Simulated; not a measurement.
Program: an electronic-structure code.

Input file:

```yaml
accuracy: low
crystal:
  lattice:
    - [5.408652, 0.0, 0.0]
    - [0.0, 5.408652, 0.0]
    - [0.0, 0.0, 12.0462]
  atoms:
    - { symbol: Tc, position: [-0.0013547, 0.48094733, 0.25502392] }
    - { symbol: Tc, position: [-0.0484012, -0.03001157, 0.01485992] }
    - { symbol: Ag, position: [0.51504458, -0.02765851, 0.25448895] }
    - { symbol: O, position: [0.30394455, 0.87431654, 0.65638963] }
    - { symbol: O, position: [0.06833648, 0.77957474, 0.91628492] }
    - { symbol: O, position: [0.16513213, 0.54991225, 0.13417392] }
    - { symbol: O, position: [0.44039167, 0.76019285, 0.42160067] }
    - { symbol: O, position: [0.20036065, 0.05452841, 0.10251218] }
    - { symbol: O, position: [0.2888578, 0.24900047, 0.82320082] }
    - { symbol: O, position: [0.33350907, 0.41601948, 0.57697396] }
    - { symbol: O, position: [0.167293, 0.29098328, 0.34243096] }
    - { symbol: Tc, position: [0.48554327, 0.02726299, 0.75770945] }
    - { symbol: Tc, position: [0.56669906, 0.55157913, 0.50553543] }
    - { symbol: Ag, position: [0.0403216, 0.50122975, 0.71430144] }
    - { symbol: Ag, position: [0.44898661, 0.48465778, -0.02041585] }
    - { symbol: O, position: [0.74130143, 0.30320938, 0.20978293] }
    - { symbol: O, position: [0.72960792, 0.31465765, 0.44097472] }
    - { symbol: O, position: [0.73818567, 0.16988401, 0.69773806] }
    - { symbol: O, position: [0.83821207, 0.24511805, 0.95822938] }
    - { symbol: O, position: [0.76071876, 0.69895308, 0.59832777] }
    - { symbol: O, position: [0.92032473, 0.75430369, 0.32067129] }
    - { symbol: O, position: [0.70209769, 0.81735942, 0.08527704] }
    - { symbol: O, position: [0.5571631, 0.82138606, 0.86076611] }
total_charge: -1
basis:
  ecutwfc: 600.0
kpoints:
  mp_grid: { grid: [2, 2, 1] }
hamiltonian:
  xc: pbe
  dispersion: d3bj
scf:
  occupations: { method: fermi_dirac, width: 0.05 }
  lower_state_search: "off"
  max_iter: 55
md:
  timestep: 1
  n_steps: 25
  ensemble: nvt_langevin
  temperature: 650.0
  initial_velocities: maxwell_boltzmann
  seed: 415034
  temperature_schedule: [{ n_steps: 500, end_temperature: 100.0 }]
```

Launched with:

```bash
$ dft run input.yaml --threads 2 --pin off --max-ram 5120MiB --backend cpu --events-out ev --progress --plain --runs-dir out
```

Question: What does the program answer?

Answer: The program refused the input.

```
Error: invalid value for `md.temperature_schedule`: takes 500 steps (the sum of its n_steps), more than the run's md.n_steps: 25 — raise that, or shorten the schedule
```

Timing: the PBE-D3(BJ) dynamics run behind this (23 atoms in its input) lasted 0.12 s of wall time on 2 threads of AMD EPYC 9B45 (Zen 5), with a peak memory of 0.12 GiB. The host was shared with other jobs. The program was a development build.
